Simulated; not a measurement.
# Zr2N: element swaps in one structure

The structure type of Zr2N is kept and its elements are changed: Zr → Ru. Wanted are volume, gap and formation energy of each.

Program: an electronic-structure code. Level of theory: DFT r2SCAN, scalar-relativistic, plane waves, PAW. These are calculated values, not measurements.

1 further run of the same task is left out (set aside as unsound or not needed).

## 1. The system as given

It takes space group P4_2/mnm (No. 136, tetragonal). The conventional cell has a = 5.417 Å, b = 5.417 Å, c = 3.300 Å, α = 90.00°, β = 90.00°, γ = 90.00°. Zr (site symmetry m2m) is surrounded by 3 N at 2.27 Å. Around N (site symmetry mmm) lie 6 Zr at 2.27 Å.

As a file:

```
CELL_PARAMETERS angstrom
5.41705 0.00000 0.00000
0.00000 5.41705 0.00000
0.00000 0.00000 3.30044
ATOMIC_POSITIONS crystal
Zr 0.29657 0.29657 0.00000
Zr 0.70343 0.70343 0.00000
Zr 0.79657 0.20343 0.50000
Zr 0.20343 0.79657 0.50000
N 0.00000 0.00000 0.00000
N 0.50000 0.50000 0.50000
```

It goes back to an entry of the Materials Project, which need not be the stable form.

This cell was relaxed beforehand with the same method: volume 16.14 Å³/atom, gap on the mesh none (metal).

## 2. Swap Zr → Ru

The start of Ru2N: fractional positions of relaxed Zr2N, cell scaled by 0.905, a guess from tabulated radii. Atoms that may carry a moment start with parallel spins.

## 3. Quick check of gap, pressure and forces (Ru2N)

File input.yaml:

```yaml
crystal:
  lattice:
    - [4.9040736951, 0.0, 0.0]
    - [0.0, 4.9040736951, 0.0]
    - [0.0, 0.0, 2.9879022058]
  atoms:
    - { symbol: Ru, position: [0.296572082, 0.296572082, 0.0], spin: 1.0 }
    - { symbol: Ru, position: [0.703427918, 0.703427918, 0.0], spin: 1.0 }
    - { symbol: Ru, position: [0.796572082, 0.203427918, 0.5], spin: 1.0 }
    - { symbol: Ru, position: [0.203427918, 0.796572082, 0.5], spin: 1.0 }
    - { symbol: "N", position: [0.0, 0.0, 0.0] }
    - { symbol: "N", position: [0.5, 0.5, 0.5] }
basis:
  ecutwfc: 500
kpoints:
  mp_grid: { grid: [4, 4, 6] }
hamiltonian:
  xc: r2scan
scf:
  occupations: { method: gaussian, width: 0.1 }
  lower_state_search: "off"
output:
  forces: true
  stress: true
  eigenvalues: true
  populations: true
magnetization:
  spin_polarized: true
```

Started as:

```
dft run input.yaml --threads 1 --pin off --max-ram 2560MiB --backend cpu --events-out ev --progress --plain --runs-dir out
```

The program printed, shortened:

```text
Warning: RAYON_NUM_THREADS=1 ignored (pool sized by the plan → 1); use --threads N
[...]
Pseudopotentials: kind: paw
Pseudopotential: Ru, paw, valence charge 16, recommended cutoff 500 eV (meta_gga), Ru.paw
Pseudopotential: N, paw, valence charge 5, recommended cutoff 500 eV (meta_gga), N.paw
Functional definition: r2SCAN
[...]
Crystal: 6 atoms, lattice volume = 71.859 Å³
Basis set: ecut = 500 eV, 1819 PW (Γ), exchange–correlation on 144×144×96 points (64 copies of the dense FFT grid, shifted against one another)
Bands: 47, of which v1, the nominal top of the filled ones, is band 37 counted from 1 (36 counted from 0)
Symmetry: 16 space group operations
Space group: P42/mnm (ITA 136), of the structure as read, at distance tolerance 4.2e-5 Å
Magnetic group: BNS 136.495 (UNI 1155), of the structure as read, at distance tolerance 4.2e-5 Å
k-points: 24 of 96
[...]
WARN: the starting moments were not kept: the SCF closed with an absolute magnetisation of 1.2e-4 μB, where they sum to 4 μB in size (4 sites). That is at most 0.1 of that sum. Measured as dr2_m measures the in/out step, that magnetisation stands 2.2e-9 eV from none, at or under the [...]
--- Forces (eV/Å), atoms counted from 1 ---
  atom   1  Ru    -0.50644517    -0.50644517    -0.00000000
  atom   2  Ru     0.50644517     0.50644517     0.00000000
  atom   3  Ru    -0.50644517     0.50644517    -0.00000000
  atom   4  Ru     0.50644517    -0.50644517     0.00000000
  atom   5  N      0.00000000    -0.00000000    -0.00000000
  atom   6  N     -0.00000000    -0.00000000    -0.00000000
[...]
--- Stress (GPa, compression-positive) ---
       -9.915627      -0.000000      -0.000000
       -0.000000      -9.915627      -0.000000
       -0.000000      -0.000000      -8.063997
  P = ⅓ Tr σ = -9.2984 GPa (-92.984 kbar)
--- Band table (eV; the first three rows and the last of 48) ---
[...]
--- Löwdin populations: 6 sites ---
  site symbol       q [e]    m [muB]
     0     Ru     15.6471     0.0000
     1     Ru     15.6471     0.0000
     2     Ru     15.6471     0.0000
     3     Ru     15.6471     0.0000
     4      N      5.5334    -0.0000
     5      N      5.5334    -0.0000
  spilling = 0.004659 (of n_electrons = 74.000000)
```

It took 2.6 min on 1 thread of Intel Xeon at 2.50GHz (Skylake/Cascade Lake), shared host; peak memory 0.59 GiB.

By site:

```
atom  Löwdin electrons
 Ru1             15.65
 Ru2             15.65
 Ru3             15.65
 Ru4             15.65
  N5              5.53
  N6              5.53
```

The Löwdin counts miss 0.34 of the 74 electrons, which the atomic orbitals do not span, so they are no charges.

The probe gives pressure -9.3 GPa, largest force 0.72 eV/Å, gap on this mesh none (metal). With stress or forces this large, a rough relaxation on a coarse mesh goes ahead of the careful one.

(Part 1 of 3 ends here.)
